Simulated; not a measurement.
# CaSi2Ni2: structure and electronic properties, part 3 of 3

This session takes CaSi2Ni2 and sets out to relax cell and atoms and see whether it has a gap, which orbitals make up the states near it and how charge is shared.

DFT PBEsol, scalar-relativistic, plane waves, PAW. Earlier steps stand in the parts before.

**4. Static run: bands, density of states and charges**

A COD entry behind a cell of this session may itself be a prediction, so a difference from it is no test against experiment.

input.yaml reads:

```yaml
crystal:
  lattice:
    - [-1.9686951215, 1.9686951215, 4.7997882452]
    - [1.9686951215, -1.9686951215, 4.7997882452]
    - [1.9686951215, 1.9686951215, -4.7997882452]
  atoms:
    - { symbol: Ca, position: [0.0, 0.0, 0.0] }
    - { symbol: Si, position: [0.3701270158, 0.3701270158, 0.0] }
    - { symbol: Si, position: [0.6298729842, 0.6298729842, 0.0] }
    - { symbol: Ni, position: [0.25, 0.75, 0.5] }
    - { symbol: Ni, position: [0.75, 0.25, 0.5] }
basis:
  ecutwfc: 420
kpoints:
  mp_grid: { grid: [12, 12, 12] }
  band_path:
    path:
      - [[0.0, 0.0, 0.0], [0.0, 0.0, 0.5], [0.25, 0.25, 0.25], [0.0, 0.5, 0.0], [0.0, 0.0, 0.0], [0.5, 0.5, -0.5], [0.2920584, 0.7079416, -0.2920584]]
      - [[-0.2920584, 0.2920584, 0.2920584], [0.0, 0.0, 0.0]]
      - [[0.0, 0.0, 0.5], [-0.08411681, 0.08411681, 0.5]]
      - [[0.5, 0.5, -0.08411681], [0.5, 0.5, -0.5]]
    npoints: 14
hamiltonian:
  xc: pbesol
scf:
  occupations: { method: gaussian, width: 0.1 }
  n_extra_bands: 12
output:
  forces: true
  stress: true
  eigenvalues: true
  populations: true
  dos: { projected: true, de: 0.02, nscf_kmesh: { grid: [18, 18, 18] } }
  bader: true
  write_density: true
  write_potential: true
  elf: true
  volumetric_format: npy
```

The run is started by

```
$ dft run input.yaml --threads 1 --pin off --max-ram 2560MiB --backend cpu --events-out ev --progress --plain --runs-dir out
```

The log of the run:

```text
Warning: RAYON_NUM_THREADS=1 ignored (pool sized by the plan → 1); use --threads N
scf.n_extra_bands = 12 over 27 filled bands (N_el = 54.0): the run solves 39 bands
Engine: dft, aarch64-unknown-linux-gnu
Pseudopotentials: kind: paw
Pseudopotential: Ca, paw, valence charge 10, recommended cutoff 420 eV (normal), Ca.paw
Pseudopotential: Si, paw, valence charge 4, recommended cutoff 420 eV (normal), Si.paw
Pseudopotential: Ni, paw, valence charge 18, recommended cutoff 420 eV (normal), Ni.paw
Functional definition: PBEsol
  exchange = pbesol_x
  correlation = pbesol_c
Crystal: 5 atoms, lattice volume = 74.411 Å³
Basis set: ecut = 420 eV, 1493 PW (Γ), exchange–correlation on 80×80×80 points (8 copies of the dense FFT grid, shifted against one another)
Bands: 39, of which v1, the nominal top of the filled ones, is band 27 counted from 1 (26 counted from 0)
Symmetry: 16 space group operations
Space group: I4/mmm (ITA 139), of the structure as read, at distance tolerance 4.2e-5 Å
k-points: 163 of 1728
Non-local potential: Ca, projectors of the file, l = 0: 3, l = 1: 2, l = 2: 2
Non-local potential: Si, projectors of the file, l = 0: 2, l = 1: 2, l = 2: 2
Non-local potential: Ni, projectors of the file, l = 0: 3, l = 1: 2, l = 2: 3, l = 3: 1
PAW form: soft (Blöchl's): semilocal exchange-correlation on the pseudo side does not see the compensation charge
PAW frozen core: Ca, regenerated for the run's functional, and the local potential with it (the file was generated under x = pbe(κ = 0.804, μ = 0.2195149727645171), c = pbe(β = 0.06672455060314922))
PAW frozen core: Si, regenerated for the run's functional, and the local potential with it (the file was generated under x = pbe(κ = 0.804, μ = 0.2195149727645171), c = pbe(β = 0.06672455060314922))
PAW frozen core: Ni, regenerated for the run's functional, and the local potential with it (the file was generated under x = pbe(κ = 0.804, μ = 0.2195149727645171), c = pbe(β = 0.06672455060314922))
PAW one-centre angular grid: Ca, 110 points (default); XC on 64 Gauss nodes
PAW one-centre angular grid: Si, 110 points (default); XC on 64 Gauss nodes
PAW one-centre angular grid: Ni, 590 points (default); XC on 64 Gauss nodes
Initial density: superposition of atomic densities (neutral atoms: chi_scale 0, normalization atom), corrected by the library's trained network
Initial wavefunctions: pseudopotential atomic-orbital guess
Functional: x = pbesol(κ = 0.804, μ = 0.12345679012345678), c = pbesol(β = 0.046)
SCF iter   1: F=—  HF=-14650.165186 eV  |F-HF|=—  |Δ(HF+E_count)|=         —  Δρ=1.18e-2  dr2=5.80e-2  ethr=1.77e-3  ⟨swp⟩=6.6  Hψ=29863  notcnv=0  defer=185
preconditioner: auto → Kerker (q_TF=auto, 2.586 Å⁻¹)  [metal: Δε(μ)=0.015 eV  Ē_g=11.207 eV  σ=0.100 eV  W_gap=0.09  n_scr=22 (ndim 8)  ℏωp=25.8 eV  f_vac=0.000  D(μ)=2.36/eV (n_scr^D=14)]
SCF iter   2: F=—  HF=-14650.155508 eV  |F-HF|=—  |Δ(HF+E_count)|=   9.68e-3  Δρ=4.80e-3  dr2=1.22e-2  ethr=1.07e-4  ⟨swp⟩=2.9  Hψ=12045  notcnv=0  defer=331
SCF iter   3: F=—  HF=-14650.154115 eV  |F-HF|=—  |Δ(HF+E_count)|=   1.39e-3  Δρ=6.70e-4  dr2=3.82e-4  ethr=2.26e-5  ⟨swp⟩=2.3  Hψ=7511  notcnv=0  defer=331
SCF iter   4: F=—  HF=-14650.154017 eV  |F-HF|=—  |Δ(HF+E_count)|=   9.77e-5  Δρ=4.16e-4  dr2=1.98e-4  ethr=7.07e-7  ⟨swp⟩=2.6  Hψ=9366  notcnv=0  defer=331
SCF iter   5: F=—  HF=-14650.153986 eV  |F-HF|=—  |Δ(HF+E_count)|=   3.11e-5  Δρ=2.70e-4  dr2=3.64e-5  ethr=3.67e-7  ⟨swp⟩=2.1  Hψ=7720  notcnv=0  defer=331
SCF iter   6: F=—  HF=-14650.153982 eV  |F-HF|=—  |Δ(HF+E_count)|=   3.50e-6  Δρ=6.88e-5  dr2=2.27e-6  ethr=6.73e-8  ⟨swp⟩=1.2  Hψ=5938  notcnv=0  defer=331
SCF iter   7: F=—  HF=-14650.153982 eV  |F-HF|=—  |Δ(HF+E_count)|=   4.69e-7  Δρ=1.18e-5  dr2=1.34e-7  ethr=4.21e-9  ⟨swp⟩=2.0  Hψ=7560  notcnv=0  defer=331
SCF iter   8: F=-14650.153982 eV  HF=-14650.153982 eV  |F-HF|=1.65e-8  |Δ(HF+E_count)|=   1.67e-8  Δρ=4.07e-6  dr2=1.58e-8  ethr=1.85e-10  ⟨swp⟩=12.1  Hψ=42280  notcnv=0
SCF 1 converged in 8 iterations: F = -14650.153982 eV  dr2 = 1.58e-8
NSCF: frozen V_eff on 130 k-points
NSCF: frozen V_eff on 480 k-points
SCF converged after 8 iterations
Free energy (F): -14650.153982 eV
Harris-Foulkes:  -14650.153982 eV  (|F-HF|=1.65e-8)
Internal energy: -14650.142327 eV  (E = F + TS)
E sigma→0 (E₀):  -14650.148154 eV
Entropy (-TS):   -0.011655 eV (-2.331 meV/atom)
Fermi energy:    11.962846 eV
--- Per-component energies (eV) ---
  E_band       = -833.868483
  E_kinetic    = 934.733964
  E_local      = -10487.708979  (includes V_loc(G=0)·N_el)
  E_nonlocal   = 1388.804820
  E_hartree    = 4469.435433
  E_xc         = -418.727669
  E_vxc        = -488.686548  (∫ρ·V_xc dr)
  E_paw        = -5026.014303  (= ΣΔE_a)
  E_vpaw       = -1119.895764  (= ΣTr[D̂ρ^β])
  E_aug_tail   = 0.000872  (compensation charges beyond the density's cutoff)
  E_ewald      = -5511.242959
  E_core_change = 0.576493  (= ΣΔE_core)
  E_smearing   = -0.011655  (= −TS)
  E_closure    = -0.000000  (closes the sum)
  Σ components = -14650.153982   (vs F -14650.153982, Δ=0.00e0)
--- Forces (eV/Å), atoms counted from 1 ---
  atom   1  Ca    -0.00000000     0.00000000    -0.00000000
  atom   2  Si    -0.00000000     0.00000000     0.00004349
  atom   3  Si     0.00000000     0.00000000    -0.00004349
  atom   4  Ni     0.00000000     0.00000000     0.00000000
  atom   5  Ni     0.00000000     0.00000000     0.00000000
  max |Σ_I F_I| component: 9.71e-17 eV/Å
--- Stress (GPa, compression-positive) ---
       -0.000240       0.000000      -0.000000
        0.000000      -0.000240      -0.000000
       -0.000000       0.000000      -0.000567
  P = ⅓ Tr σ = -0.0003 GPa (-0.003 kbar)
--- Band table (eV; the first three rows and the last of 163) ---
  k-point 0: bands = ["-91.1214", "-91.1167", "-51.7070", "-51.7070", "-51.6757", "-51.6757", "-51.6280", "-51.6220", "-27.7947", "-8.9551", "-8.9551", "-8.9538", "1.0893", "5.3589", "6.5972", "8.5599", "8.5599", "8.7966", "9.2432", "9.6927", "9.6927", "10.1741", "10.4417", "10.5298", "11.0445", "11.0833", "11.0833", "12.7681", "14.0744", "14.0744", "15.7024", "16.2656", "16.6143", "17.2458", "17.6253", "18.1507", "18.1507", "21.2226", "21.2226"]
  k-point 1: bands = ["-91.1212", "-91.1168", "-51.7073", "-51.7048", "-51.6781", "-51.6756", "-51.6278", "-51.6222", "-27.7939", "-8.9634", "-8.9610", "-8.9521", "1.2146", "5.3387", "6.6914", "8.4121", "8.5880", "8.8700", "9.1844", "9.4821", "9.8457", "10.1408", "10.3870", "10.5105", "10.5682", "10.9981", "11.4078", "12.3966", "13.5331", "14.6337", "16.2708", "16.4924", "16.5222", "17.5546", "17.9431", "18.1660", "18.4588", "20.0966", "20.8637"]
  k-point 2: bands = ["-91.1208", "-91.1172", "-51.7079", "-51.6985", "-51.6844", "-51.6750", "-51.6272", "-51.6227", "-27.7918", "-8.9844", "-8.9771", "-8.9478", "1.5713", "5.2930", "6.9054", "8.1388", "8.6672", "8.8106", "8.9902", "9.1306", "10.0831", "10.1428", "10.2505", "10.2982", "10.4184", "10.7665", "11.5288", "11.8570", "12.8101", "15.6765", "16.4463", "16.7644", "17.4735", "17.5616", "18.1914", "18.3231", "18.5493", "19.4920", "20.4426"]
  k-point 162: bands = ["-91.1214", "-91.1167", "-51.7071", "-51.7071", "-51.6757", "-51.6757", "-51.6280", "-51.6220", "-27.7943", "-8.9718", "-8.9552", "-8.9552", "2.3482", "2.7844", "7.4095", "8.6481", "8.6481", "8.8213", "9.2505", "9.4280", "9.4280", "9.7140", "10.4500", "11.0445", "11.1036", "11.1036", "12.9472", "13.1645", "15.6697", "15.6730", "15.6730", "16.0032", "16.1483", "17.2628", "17.5922", "17.5922", "17.8284", "17.8284", "17.9031"]
--- Löwdin populations: 5 sites ---
  site symbol       q [e]
     0     Ca      8.3995
     1     Si      4.7602
     2     Si      4.7602
     3     Ni     17.5934
     4     Ni     17.5934
  spilling = 0.016544 (of n_electrons = 54.000000)
--- Bader charges: 5 sites ---
  site symbol  charge [e]  shift [e]
     0     Ca      1.3055     0.0000
     1     Si     -0.0634     0.0051
     2     Si     -0.0633     0.0051
     3     Ni     -0.5894     0.0051
     4     Ni     -0.5894     0.0051
  estimated error of the sums over rays = 7.9e-4 e
```

It took 2.8 min on 1 thread of Arm Neoverse V1, shared host; peak memory 0.96 GiB.

Per atom:

```csv
atom,Löwdin electrons,Bader charge (e),Bader volume (Å³)
Ca1,8.40,+1.31,12.6
Si2,4.76,-0.06,16.2
Si3,4.76,-0.06,16.2
Ni4,17.59,-0.59,14.7
Ni5,17.59,-0.59,14.7
```

The Löwdin counts miss 0.89 of the 54 electrons, which the atomic orbitals do not span, so they are no charges.

From bands.tsv, the levels nearest the Fermi level at the path's corners, in eV from the Fermi level:

| point | band 24 | band 25 | band 26 | band 27 | band 28 | band 29 | band 30 | band 31 |
| --- | --- | --- | --- | --- | --- | --- | --- | --- |
| Γ | -1.43 | -0.92 | -0.88 | -0.88 | 0.81 | 2.11 | 2.11 | 3.74 |
| X | -1.70 | -1.69 | -1.57 | -0.68 | -0.57 | -0.43 | 3.16 | 4.32 |
| P | -1.70 | -1.69 | -1.22 | -1.22 | -0.45 | -0.45 | 2.67 | 5.28 |
| N | -2.17 | -1.74 | -1.12 | 0.45 | 1.64 | 2.11 | 2.57 | 3.60 |
| Γ | -1.43 | -0.92 | -0.88 | -0.88 | 0.81 | 2.11 | 2.11 | 3.74 |
| M | -0.92 | -0.86 | -0.86 | 0.98 | 1.20 | 3.71 | 3.71 | 3.71 |
| S | -2.05 | -1.96 | 0.20 | 0.34 | 0.34 | 2.90 | 2.94 | 3.92 |
| S0 | -2.05 | -1.96 | 0.20 | 0.34 | 0.34 | 2.90 | 2.94 | 3.92 |
| Γ | -1.43 | -0.92 | -0.88 | -0.88 | 0.81 | 2.11 | 2.11 | 3.74 |
| X | -1.70 | -1.69 | -1.57 | -0.68 | -0.57 | -0.43 | 3.16 | 4.32 |
| R | -1.84 | -1.71 | -1.26 | -0.56 | -0.36 | -0.19 | 3.13 | 4.24 |
| G | -1.84 | -1.71 | -1.26 | -0.56 | -0.36 | -0.19 | 3.13 | 4.24 |
| M | -0.92 | -0.86 | -0.86 | 0.98 | 1.20 | 3.71 | 3.71 | 3.71 |

States per cell in windows of 1 eV, from dos.tsv and pdos.tsv (zero at the Fermi level):

| from | to | total | Si 3s | Si 3p | Ni 3d |
| --- | --- | --- | --- | --- | --- |
| -8 | -7 | 1.17 | 0.67 | 0.21 | 0.12 |
| -7 | -6 | 0.34 | 0.22 | 0.04 | 0.06 |
| -6 | -5 | 0.75 | 0.03 | 0.43 | 0.14 |
| -5 | -4 | 2.32 | 0.11 | 1.17 | 0.71 |
| -4 | -3 | 4.69 | 0.06 | 1.67 | 2.69 |
| -3 | -2 | 8.97 | 0.09 | 1.22 | 7.21 |
| -2 | -1 | 6.13 | 0.10 | 0.53 | 5.23 |
| -1 | 0 | 3.12 | 0.10 | 0.94 | 1.68 |
| 0 | 1 | 2.26 | 0.08 | 0.91 | 0.79 |
| 1 | 2 | 1.24 | 0.03 | 0.54 | 0.27 |
| 2 | 3 | 1.37 | 0.12 | 0.46 | 0.19 |
| 3 | 4 | 2.23 | 0.16 | 0.47 | 0.19 |
| 4 | 5 | 3.45 | 0.16 | 0.43 | 0.19 |

The solved bands begin to run out at 5.9 eV, so nothing above is shown.

Below -8 eV lie 27 or so more states.

The maps below are laid out on this run's own conventional cell (a, b, c = 3.937, 3.937, 9.600 Å).

Density in a lattice plane of the grid's cell (edges 3.94 and 9.60 Å, at 0.000 of the third edge), which holds Ca and Si and Ni.

Ten even steps from '0' (0.07 e/Å³) to '9' (60.56 e/Å³):
```
0000000000
0000000000
0000000000
0000010000
0000292000
0000010000
0000000000
0000000000
0000000000
0000000000
0000000000
0000000000
0000000000
0000010000
0000292000
0000010000
0000000000
0000000000
0000000000
1000000000
```
Columns run along the first of these edges and rows up along the second, over one cell in 10 and 20 even steps from the bottom left corner. Atoms in the plane (fractional): Ca at (0.00, 0.00), Si at (0.00, 0.37), Si at (0.00, 0.63), Ni at (0.50, 0.25), Ni at (0.50, 0.75).

ELF in the same plane.

Values, 12 rows by 6 columns:
```
0.74 0.28 0.16 0.34 0.15 0.27
0.08 0.18 0.18 0.22 0.18 0.18
0.45 0.39 0.28 0.73 0.28 0.39
0.21 0.64 0.31 0.22 0.31 0.64
0.34 0.60 0.56 0.34 0.56 0.60
0.84 0.68 0.29 0.12 0.29 0.68
0.34 0.60 0.56 0.34 0.56 0.60
0.21 0.64 0.31 0.22 0.31 0.64
0.45 0.39 0.28 0.73 0.28 0.39
0.08 0.18 0.18 0.22 0.18 0.18
0.74 0.27 0.15 0.34 0.16 0.28
0.74 0.83 0.05 0.12 0.05 0.83
```
Columns run along the first of these edges and rows up along the second, over one cell in 6 and 12 even steps from the bottom left corner. Atoms in the plane (fractional): Ca at (0.00, 0.00), Si at (0.00, 0.37), Si at (0.00, 0.63), Ni at (0.50, 0.25), Ni at (0.50, 0.75).

Both are smooth fields of the valence electrons: close to the nuclei they are not physical.

The highest ELF values outside the cores: 0.84 on the Si–Si line, 1.0 Å from Si; 0.74 beside Si, off the lines to its neighbours, 1.0 Å from Si.

**5. What came out**

This closing draws on all 3 parts. Changes of volume or cell count from the first structure of part 1.

```
                                                               quantity                                                                      value
                                            relaxed cell (conventional)  a = 3.937 Å, b = 3.937 Å, c = 9.600 Å, α = 90.00°, β = 90.00°, γ = 90.00°
                                                   space group (0.01 Å)                                                           I4/mmm (No. 139)
                                                                 volume                                                              14.88 Å³/atom
formation energy (elements from runs with the same settings, not shown)                                                              -0.70 eV/atom
                                                                    gap                                                               none (metal)
                                              states at the Fermi level                                                       2.79 per eV per cell
                                                          Bader charges                                             Ca +1.31, Si -0.06, Ni -0.59 e
```

In words: The relaxed volume is 3.2 % smaller than at the start. That is more than thermal expansion of the reported cell explains. It comes out metallic. Of the projected weight within 0.25 eV of the Fermi level, the largest part is Ni 3d (51 %) and Si 3p (41 %). The projections leave out shells that the potentials don't hold, such as empty d states. Bader charges reach 1.3 e, so charge transfer in this metal is strong. A spin-polarised run here lost its starting moments, which speaks against magnetism, though one start doesn't rule it out.
